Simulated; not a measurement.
**C3H11GeNO3: one molecule under many settings**

How do the results and run time of C3H11GeNO3 respond when the settings are drawn wide?

Method: the settings change from run to run; program: unnamed code, Gaussian basis.

### Step 1. The geometry

The structure was relaxed beforehand with PBE0-D4 in a triple-zeta def2 set.

SMILES `C[O][Ge]([NH2])([O]C)[O]C`, 19 atoms, charge 0, spin multiplicity 1.

Atoms are counted from 1 here; the program's logs count them from 0.

Bond lengths: C1–O2 1.412 Å, C1–H9 1.096 Å, C1–H10 1.096 Å, C1–H11 1.092 Å, O2–Ge3 1.765 Å, Ge3–N4 1.809 Å, Ge3–O5 1.762 Å, Ge3–O7 1.754 Å, N4–H12 1.009 Å, N4–H13 1.008 Å, O5–C6 1.410 Å, C6–H14 1.092 Å, C6–H15 1.097 Å, C6–H16 1.098 Å, O7–C8 1.413 Å, C8–H17 1.092 Å, C8–H18 1.095 Å, C8–H19 1.096 Å. Angles: O2–C1–H9 111.9°, O2–C1–H10 111.9°, O2–C1–H11 107.8°, H9–C1–H10 108.1°, H9–C1–H11 108.5°, H10–C1–H11 108.5°, C1–O2–Ge3 119.0°, O2–Ge3–N4 103.3°, O2–Ge3–O5 111.4°, O2–Ge3–O7 112.2°, N4–Ge3–O5 116.8°, N4–Ge3–O7 112.5°, O5–Ge3–O7 101.0°, Ge3–N4–H12 114.5°, Ge3–N4–H13 116.5°, H12–N4–H13 110.7°, Ge3–O5–C6 118.6°, O5–C6–H14 107.8° and more.

As a file:

```
C    -0.55030   -1.39062    1.76236
O    -1.05460   -0.73268    0.61918
Ge    0.04446    0.23565   -0.36632
N    -0.98150    0.72602   -1.77344
O     0.77615    1.53454    0.57257
C    -0.06935    2.47033    1.20248
O     1.46746   -0.66638   -0.85478
C     1.31025   -1.76290   -1.73150
H     0.25386   -2.09097    1.51021
H    -0.16509   -0.68285    2.50542
H    -1.37065   -1.95292    2.21322
H    -1.97414    0.70867   -1.59297
H    -0.71981    1.57738   -2.24640
H     0.56273    3.21942    1.68404
H    -0.69974    2.00516    1.96991
H    -0.72525    2.98443    0.48822
H     2.30482   -2.06270   -2.06805
H     0.70617   -1.50569   -2.60832
H     0.84292   -2.61830   -1.22942
```

### Step 2. LC-wPBE/ANO-RCC-VTZP

File in.yaml:

```yaml
crystal:
  periodic: [false, false, false]
  atoms:
    - {symbol: C, position_ang: [-0.550296, -1.390623, 1.762362]}
    - {symbol: O, position_ang: [-1.054601, -0.732682, 0.619177]}
    - {symbol: Ge, position_ang: [0.044456, 0.235646, -0.366321]}
    - {symbol: N, position_ang: [-0.981503, 0.726024, -1.773442]}
    - {symbol: O, position_ang: [0.776152, 1.534539, 0.572566]}
    - {symbol: C, position_ang: [-0.069347, 2.470334, 1.202477]}
    - {symbol: O, position_ang: [1.467459, -0.666378, -0.854783]}
    - {symbol: C, position_ang: [1.310250, -1.762896, -1.731496]}
    - {symbol: H, position_ang: [0.253862, -2.090969, 1.510214]}
    - {symbol: H, position_ang: [-0.165085, -0.682848, 2.505419]}
    - {symbol: H, position_ang: [-1.370648, -1.952923, 2.213223]}
    - {symbol: H, position_ang: [-1.974144, 0.708668, -1.592971]}
    - {symbol: H, position_ang: [-0.719812, 1.577380, -2.246396]}
    - {symbol: H, position_ang: [0.562735, 3.219420, 1.684039]}
    - {symbol: H, position_ang: [-0.699737, 2.005164, 1.969906]}
    - {symbol: H, position_ang: [-0.725249, 2.984431, 0.488216]}
    - {symbol: H, position_ang: [2.304816, -2.062701, -2.068054]}
    - {symbol: H, position_ang: [0.706172, -1.505691, -2.608315]}
    - {symbol: H, position_ang: [0.842922, -2.618296, -1.229420]}
basis:
  gaussian: {orbitals: ANO-RCC-VTZP}
hamiltonian: {xc: {name: LC-wPBE}}
output: {forces: true}
```

Command:

```console
> dft run in.yaml --threads 4 --pin off --events-out ev --progress --plain --max-ram 66560MiB --backend cuda --devices 0, --max-vram 37GiB
```

The log of the run, shortened:

```text
Functional definition: LC-wPBE
  name "LC-wPBE"
  cite "Vydrov & Scuseria, J. Chem. Phys. 125, 234109 (2006) doi:10.1063/1.2409292"
  cite "Heyd & Scuseria, J. Chem. Phys. 120, 7274 (2004) doi:10.1063/1.1668634"
  cite "Ernzerhof & Perdew, J. Chem. Phys. 109, 3313 (1998) doi:10.1063/1.476928"
  cite "Perdew, Burke & Ernzerhof, Phys. Rev. Lett. 77, 3865 (1996) doi:10.1103/PhysRevLett.77.3865"
  parent pbe
[...]
2606 factors; their error is unknown
948 factors; integrals over basis functions are off by at most 2.1e-5 eV
[...]
mean field -68033.59598691 eV, -2500.1885376914 hartree, gradient 2.7e-5 eV, S^2 0.000000; 0 other end points of the search recorded, 0 dependent functions left out
[...]
reference -68033.59598693 eV, -2500.1885376920 hartree; 46, 46 occupied and 361, 361 virtual orbitals, 2606 factors
Total energy: -68033.59598693 eV, -2500.1885376920 hartree
Relativity: scalar
Atom 0 at    -0.550296    -1.390623     1.762362 Å, force     0.046176    -0.064006     0.118068 eV/Å
Atom 1 at    -1.054601    -0.732682     0.619177 Å, force     0.196778     0.170210    -0.157915 eV/Å
Atom 2 at     0.044456     0.235646    -0.366321 Å, force     0.006058    -0.026632    -0.070294 eV/Å
Atom 3 at    -0.981503     0.726024    -1.773442 Å, force     0.141007     0.024564     0.304524 eV/Å
Atom 4 at     0.776152     1.534539     0.572566 Å, force    -0.159630    -0.235359    -0.175102 eV/Å
Atom 5 at    -0.069347     2.470334     1.202477 Å, force    -0.095952     0.096276     0.063411 eV/Å
Atom 6 at     1.467459    -0.666378    -0.854783 Å, force    -0.259112     0.147565     0.088556 eV/Å
Atom 7 at     1.310250    -1.762896    -1.731496 Å, force    -0.016958    -0.104444    -0.070214 eV/Å
Atom 8 at     0.253862    -2.090969     1.510214 Å, force    -0.075428     0.066476    -0.000106 eV/Å
Atom 9 at    -0.165085    -0.682848     2.505419 Å, force    -0.040577    -0.047069    -0.078578 eV/Å
Atom 10 at    -1.370648    -1.952923     2.213223 Å, force     0.070315     0.053688    -0.047313 eV/Å
Atom 11 at    -1.974144     0.708668    -1.592971 Å, force     0.062620    -0.035628    -0.005871 eV/Å
Atom 12 at    -0.719812     1.577380    -2.246396 Å, force     0.015491    -0.065779     0.016500 eV/Å
Atom 13 at     0.562735     3.219420     1.684039 Å, force    -0.054056    -0.074829    -0.049210 eV/Å
Atom 14 at    -0.699737     2.005164     1.969906 Å, force     0.071157     0.024549    -0.072171 eV/Å
Atom 15 at    -0.725249     2.984431     0.488216 Å, force     0.080277    -0.053414     0.050976 eV/Å
Atom 16 at     2.304816    -2.062701    -2.068054 Å, force    -0.088625     0.035139     0.033443 eV/Å
Atom 17 at     0.706172    -1.505691    -2.608315 Å, force     0.057056     0.002402     0.079953 eV/Å
Atom 18 at     0.842922    -2.618296    -1.229420 Å, force     0.043404     0.086293    -0.028657 eV/Å
Dipole moment:    -0.362876     0.119643    -0.011086 e Å
```

Run time: 18 s. Hardware: 1 × H100 (card shared with other runs) with 4 threads of AMD EPYC 7R13, shared host; peak host memory 1.7 GiB.

Largest force 0.336 eV/Å, dipole 1.84 D.

### Step 3. HSE06/aug-cc-pVTZ

This run has density fitting with cc-pVTZ-jkfit, D3(BJ) with three-body dispersion, high accuracy, the search for lower states set to light.

in.yaml, as its differences from that of step 2:

```diff
@@ -23,4 +23,5 @@
 basis:
-  gaussian: {orbitals: ANO-RCC-VTZP}
-hamiltonian: {xc: {name: LC-wPBE}}
-output: {forces: true}
+  gaussian: {orbitals: aug-cc-pVTZ, fitting: {mean_field: cc-pVTZ-jkfit}}
+hamiltonian: {xc: {name: HSE06}, dispersion: d3bjatm}
+accuracy: high
+scf: {lower_state_search: light}
```

Same command.

The log of the run, shortened:

```text
Functional definition: HSE06
  name "HSE06"
  cite "Heyd, Scuseria & Ernzerhof, J. Chem. Phys. 118, 8207 (2003) doi:10.1063/1.1564060"
  cite "Krukau, Vydrov, Izmaylov & Scuseria, J. Chem. Phys. 125, 224106 (2006) doi:10.1063/1.2404663"
  cite "Heyd & Scuseria, J. Chem. Phys. 120, 7274 (2004) doi:10.1063/1.1668634"
  cite "Ernzerhof & Perdew, J. Chem. Phys. 109, 3313 (1998) doi:10.1063/1.476928"
  cite "Perdew, Burke & Ernzerhof, Phys. Rev. Lett. 77, 3865 (1996) doi:10.1103/PhysRevLett.77.3865"
  parent pbe
[...]
  # The whole range is PBE's own exchange, as in plane waves. The composition of these papers is wPBEh.
[...]
1090 factors; integrals over basis functions are off by at most 6.9e-1 eV
1090 factors; integrals over basis functions are off by at most 2.4e-6 eV
[...]
mean field -67426.90647233 eV, -2477.8931092594 hartree, gradient 5.1e-8 eV, S^2 0.000000; 0 other end points of the search recorded, 0 dependent functions left out
reference -67426.90648067 eV, -2477.8931095660 hartree; 46, 46 occupied and 588, 588 virtual orbitals, 1090 factors
Total energy: -67427.20320063 eV, -2477.9040138234 hartree
```

Run time: 11 s. Hardware: 1 × H100 (card shared with other runs) with 4 threads of AMD EPYC 7R13, shared host; peak host memory 1.1 GiB.

### Step 4. wB97X-V/def2-TZVPP

This run has charge -1, multiplicity 2.

in.yaml, as its differences from that of step 3:

```diff
@@ -23,5 +23,6 @@
 basis:
-  gaussian: {orbitals: aug-cc-pVTZ, fitting: {mean_field: cc-pVTZ-jkfit}}
-hamiltonian: {xc: {name: HSE06}, dispersion: d3bjatm}
-accuracy: high
-scf: {lower_state_search: light}
+  gaussian: {orbitals: def2-TZVPP}
+total_charge: -1
+magnetization: {spin_polarized: true, initial_magnetization: 1}
+hamiltonian: {xc: {name: wB97X-V}}
+output: {forces: true}
```

Same command.

The log of the run:

```text
Functional definition: wB97X-V
  name "wB97X-V"
  cite "Mardirossian & Head-Gordon, Phys. Chem. Chem. Phys. 16, 9904 (2014) doi:10.1039/C3CP54374A"
  cite "Becke, J. Chem. Phys. 107, 8554 (1997) doi:10.1063/1.475007"
  cite "Vydrov & Van Voorhis, J. Chem. Phys. 133, 244103 (2010) doi:10.1063/1.3521275"
  parameter omega = 0.3/bohr
  parameter cx = 0.167
  parameter cx1 = 0.603
  parameter cx2 = 1.194
  parameter css0 = 0.556
  parameter css1 = -0.257
  parameter cos0 = 1.219
  parameter cos1 = -1.850
  parameter b = 6.0
  parameter c = 0.01
  exchange = spin_sum(e_x_unif_sr(omega)*poly(b97_u_x, 1 - cx, cx1, cx2)) + cx*exact_x_sr(omega) + exact_x_lr(omega)
  correlation = spin_sum(e_c_pw_same_spin*poly(b97_u_same, css0, css1))
      + integral(e_c_pw_opposite_spin*poly(b97_u_opposite, cos0, cos1)) + vv10(b, c)
2186 factors; their error is unknown
519 factors; integrals over basis functions are off by at most 7.8e-6 eV
mean field evaluation 1: about -67427.8456 eV, gradient 4.6e1 eV
mean field evaluation 2: about -67428.9150 eV, gradient 4.6e1 eV
mean field evaluation 4: about -67435.2377 eV, gradient 1.9e0 eV
mean field evaluation 8: about -67435.3170 eV, gradient 3.7e-1 eV
mean field evaluation 16: about -67435.4951 eV, gradient 4.7e-3 eV
mean field evaluation 32: about -67435.4761 eV, gradient 9.6e-1 eV
mean field -67435.49511087 eV, -2478.2087359040 hartree, gradient 4.9e-5 eV, S^2 0.751396; 2 other end points of the search recorded, 0 dependent functions left out
the calculation of the forces begins
reference -67435.49511005 eV, -2478.2087358742 hartree; 47, 46 occupied and 372, 373 virtual orbitals, 2186 factors
Total energy: -67435.49511005 eV, -2478.2087358742 hartree
Atom 0 at    -0.550296    -1.390623     1.762362 Å, force    -0.157140     0.000910    -0.075843 eV/Å
Atom 1 at    -1.054601    -0.732682     0.619177 Å, force    -0.395069    -0.782897     0.780765 eV/Å
Atom 2 at     0.044456     0.235646    -0.366321 Å, force    -0.805582     1.111482    -1.105965 eV/Å
Atom 3 at    -0.981503     0.726024    -1.773442 Å, force     0.161628    -1.019014    -0.600601 eV/Å
Atom 4 at     0.776152     1.534539     0.572566 Å, force     0.729851     0.497055     0.933080 eV/Å
Atom 5 at    -0.069347     2.470334     1.202477 Å, force     0.169033     0.098572     0.090495 eV/Å
Atom 6 at     1.467459    -0.666378    -0.854783 Å, force     1.058510    -0.807462    -0.030452 eV/Å
Atom 7 at     1.310250    -1.762896    -1.731496 Å, force     0.122625     0.109454     0.077556 eV/Å
Atom 8 at     0.253862    -2.090969     1.510214 Å, force     0.109087    -0.075525    -0.000893 eV/Å
Atom 9 at    -0.165085    -0.682848     2.505419 Å, force     0.065177     0.069316     0.083018 eV/Å
Atom 10 at    -1.370648    -1.952923     2.213223 Å, force    -0.053894    -0.089290     0.105010 eV/Å
Atom 11 at    -1.974144     0.708668    -1.592971 Å, force    -0.939482     0.172394     0.162269 eV/Å
Atom 12 at    -0.719812     1.577380    -2.246396 Å, force     0.181069     0.817798    -0.323025 eV/Å
Atom 13 at     0.562735     3.219420     1.684039 Å, force     0.096999     0.091431     0.084214 eV/Å
Atom 14 at    -0.699737     2.005164     1.969906 Å, force    -0.123970    -0.050365     0.051871 eV/Å
Atom 15 at    -0.725249     2.984431     0.488216 Å, force    -0.139513    -0.046807    -0.170234 eV/Å
Atom 16 at     2.304816    -2.062701    -2.068054 Å, force     0.111629    -0.074574    -0.050821 eV/Å
Atom 17 at     0.706172    -1.505691    -2.608315 Å, force    -0.113524     0.073246    -0.033095 eV/Å
Atom 18 at     0.842922    -2.618296    -1.229420 Å, force    -0.077436    -0.095726     0.022651 eV/Å
Dipole moment:     0.321852    -0.626547     0.727400 e Å
```

It took 16 s on 1 × H100 (card shared with other runs) with 4 threads of AMD EPYC 7R13, shared host; peak host memory 1.3 GiB.

Largest force 1.763 eV/Å, ⟨S²⟩ 0.751.

### Step 5. wPBEh/def2-SVP

This run has the search for lower states set to full.

in.yaml, as its differences from that of step 4:

```diff
@@ -23,6 +23,5 @@
 basis:
-  gaussian: {orbitals: def2-TZVPP}
-total_charge: -1
-magnetization: {spin_polarized: true, initial_magnetization: 1}
-hamiltonian: {xc: {name: wB97X-V}}
+  gaussian: {orbitals: def2-SVP}
+hamiltonian: {xc: {name: wPBEh}}
+scf: {lower_state_search: full}
 output: {forces: true}
```

Command:

```console
> dft run in.yaml --threads 4 --pin off --events-out ev --progress --plain --max-ram 66560MiB --backend cpu
```

The log of the run, shortened:

```text
Functional definition: wPBEh
  name "wPBEh"
  cite "Heyd, Scuseria & Ernzerhof, J. Chem. Phys. 118, 8207 (2003) doi:10.1063/1.1564060"
  cite "Krukau, Vydrov, Izmaylov & Scuseria, J. Chem. Phys. 125, 224106 (2006) doi:10.1063/1.2404663"
  cite "Heyd & Scuseria, J. Chem. Phys. 120, 7274 (2004) doi:10.1063/1.1668634"
  cite "Ernzerhof & Perdew, J. Chem. Phys. 109, 3313 (1998) doi:10.1063/1.476928"
  cite "Perdew, Burke & Ernzerhof, Phys. Rev. Lett. 77, 3865 (1996) doi:10.1103/PhysRevLett.77.3865"
  parent pbe
[...]
1850 factors; integrals over basis functions are off by at most 1.3e-3 eV
144 factors; integrals over basis functions are off by at most 2.4e-7 eV
[...]
mean field -67407.23965299 eV, -2477.1703669791 hartree, gradient 3.3e-5 eV, S^2 0.000000; 0 other end points of the search recorded, 0 dependent functions left out
[...]
Atom 9 at    -0.165085    -0.682848     2.505419 Å, force     0.112444     0.160458     0.216791 eV/Å
Atom 10 at    -1.370648    -1.952923     2.213223 Å, force    -0.198684    -0.172244     0.160767 eV/Å
Atom 11 at    -1.974144     0.708668    -1.592971 Å, force    -0.293643    -0.019452     0.043658 eV/Å
Atom 12 at    -0.719812     1.577380    -2.246396 Å, force     0.088753     0.237959    -0.146748 eV/Å
Atom 13 at     0.562735     3.219420     1.684039 Å, force     0.130836     0.232261     0.147496 eV/Å
Atom 14 at    -0.699737     2.005164     1.969906 Å, force    -0.183913    -0.084276     0.209267 eV/Å
Atom 15 at    -0.725249     2.984431     0.488216 Å, force    -0.188479     0.144913    -0.168425 eV/Å
Atom 16 at     2.304816    -2.062701    -2.068054 Å, force     0.257026    -0.120619    -0.119565 eV/Å
Atom 17 at     0.706172    -1.505691    -2.608315 Å, force    -0.167003     0.051621    -0.239960 eV/Å
Atom 18 at     0.842922    -2.618296    -1.229420 Å, force    -0.118695    -0.253429     0.096427 eV/Å
Dipole moment:    -0.386843     0.128384    -0.028819 e Å
```

Wall time 7.5 s (4 threads of AMD EPYC 7R13, shared host); peak memory 0.98 GiB.

Largest force 0.513 eV/Å, dipole 1.96 D.

### Step 6. BLYP/STO-3G

This run has charge -1, multiplicity 2, density fitting with def2-universal-jkfit, finite nuclei.

in.yaml, as its differences from that of step 5:

```diff
@@ -23,5 +23,6 @@
 basis:
-  gaussian: {orbitals: def2-SVP}
-hamiltonian: {xc: {name: wPBEh}}
-scf: {lower_state_search: full}
+  gaussian: {orbitals: STO-3G, fitting: {mean_field: def2-universal-jkfit}, nuclear_model: gaussian}
+total_charge: -1
+magnetization: {spin_polarized: true, initial_magnetization: 1}
+hamiltonian: {xc: {name: BLYP}}
 output: {forces: true}
```

The command is unchanged.

The log of the run, shortened:

```text
Functional definition: BLYP
  name "BLYP"
  cite "Becke, Phys. Rev. A 38, 3098 (1988) doi:10.1103/PhysRevA.38.3098"
  cite "Lee, Yang & Parr, Phys. Rev. B 37, 785 (1988) doi:10.1103/PhysRevB.37.785"
[...]
997 factors; integrals over basis functions are off by at most 1.6e-2 eV
[...]
mean field -66629.66672524 eV, -2448.5950889422 hartree, gradient 9.7e-6 eV, S^2 0.750963; 0 other end points of the search recorded, 0 dependent functions left out
[...]
reference -66629.66706306 eV, -2448.5951013571 hartree; 47, 46 occupied and 17, 18 virtual orbitals, 997 factors
Total energy: -66629.66706306 eV, -2448.5951013571 hartree
Atom 0 at    -0.550296    -1.390623     1.762362 Å, force     0.094339    -0.011722    -0.008005 eV/Å
Atom 1 at    -1.054601    -0.732682     0.619177 Å, force    -3.036970    -0.182462    -1.029129 eV/Å
[...]
Atom 9 at    -0.165085    -0.682848     2.505419 Å, force     0.596960     0.503876     1.178226 eV/Å
Atom 10 at    -1.370648    -1.952923     2.213223 Å, force    -0.714714    -0.783704     0.817939 eV/Å
Atom 11 at    -1.974144     0.708668    -1.592971 Å, force    -2.825727     0.424723     0.124868 eV/Å
Atom 12 at    -0.719812     1.577380    -2.246396 Å, force     0.252920     2.406710    -1.190002 eV/Å
Atom 13 at     0.562735     3.219420     1.684039 Å, force     0.342711     1.116844     0.745644 eV/Å
Atom 14 at    -0.699737     2.005164     1.969906 Å, force    -0.970576    -0.148994     1.008827 eV/Å
Atom 15 at    -0.725249     2.984431     0.488216 Å, force    -0.995426     0.839094    -0.529453 eV/Å
Atom 16 at     2.304816    -2.062701    -2.068054 Å, force     0.976939    -0.731814    -0.658919 eV/Å
Atom 17 at     0.706172    -1.505691    -2.608315 Å, force    -0.708252    -0.087135    -1.169092 eV/Å
Atom 18 at     0.842922    -2.618296    -1.229420 Å, force    -0.540148    -1.295702     0.177559 eV/Å
Dipole moment:    -0.200650     0.080488     0.053994 e Å
```

Run time: 2.2 s. Hardware: 4 threads of AMD EPYC 7R13, shared host; peak memory 0.98 GiB.

Largest force 3.212 eV/Å, ⟨S²⟩ 0.751.

### Step 7. BLYP/def2-mTZVP

in.yaml, as its differences from that of step 6:

```diff
@@ -23,5 +23,3 @@
 basis:
-  gaussian: {orbitals: STO-3G, fitting: {mean_field: def2-universal-jkfit}, nuclear_model: gaussian}
-total_charge: -1
-magnetization: {spin_polarized: true, initial_magnetization: 1}
+  gaussian: {orbitals: def2-mTZVP}
 hamiltonian: {xc: {name: BLYP}}
```

Same command.

The log of the run, shortened:

```text
Functional definition: BLYP
  name "BLYP"
  cite "Becke, Phys. Rev. A 38, 3098 (1988) doi:10.1103/PhysRevA.38.3098"
  cite "Lee, Yang & Parr, Phys. Rev. B 37, 785 (1988) doi:10.1103/PhysRevB.37.785"
[...]
1973 factors; their error is unknown
[...]
mean field -67442.92923537 eV, -2478.4819349405 hartree, gradient 5.1e-5 eV, S^2 0.000000; 0 other end points of the search recorded, 0 dependent functions left out
[...]
reference -67442.92973508 eV, -2478.4819533045 hartree; 46, 46 occupied and 171, 171 virtual orbitals, 1973 factors
Total energy: -67442.92973508 eV, -2478.4819533045 hartree
Atom 0 at    -0.550296    -1.390623     1.762362 Å, force     0.219138    -0.349777     0.577703 eV/Å
Atom 1 at    -1.054601    -0.732682     0.619177 Å, force    -1.002579    -0.130075    -0.207444 eV/Å
Atom 2 at     0.044456     0.235646    -0.366321 Å, force    -0.097790     0.117801    -0.158035 eV/Å
[...]
Atom 9 at    -0.165085    -0.682848     2.505419 Å, force     0.077723     0.092564     0.184086 eV/Å
Atom 10 at    -1.370648    -1.952923     2.213223 Å, force    -0.146047    -0.119111     0.109223 eV/Å
Atom 11 at    -1.974144     0.708668    -1.592971 Å, force    -0.502681     0.021515     0.043974 eV/Å
Atom 12 at    -0.719812     1.577380    -2.246396 Å, force     0.093887     0.430327    -0.245617 eV/Å
Atom 13 at     0.562735     3.219420     1.684039 Å, force     0.102363     0.154726     0.101706 eV/Å
Atom 14 at    -0.699737     2.005164     1.969906 Å, force    -0.136326    -0.034256     0.164905 eV/Å
Atom 15 at    -0.725249     2.984431     0.488216 Å, force    -0.141642     0.142740    -0.099646 eV/Å
Atom 16 at     2.304816    -2.062701    -2.068054 Å, force     0.188185    -0.079204    -0.075633 eV/Å
Atom 17 at     0.706172    -1.505691    -2.608315 Å, force    -0.090106    -0.005597    -0.185711 eV/Å
Atom 18 at     0.842922    -2.618296    -1.229420 Å, force    -0.079058    -0.204807     0.054627 eV/Å
Dipole moment:    -0.340156     0.133660    -0.019574 e Å
```

It took 4.7 s on 4 threads of AMD EPYC 7R13, shared host; peak memory 0.98 GiB.

Largest force 1.053 eV/Å, dipole 1.76 D.

[end of part 1 of 2]
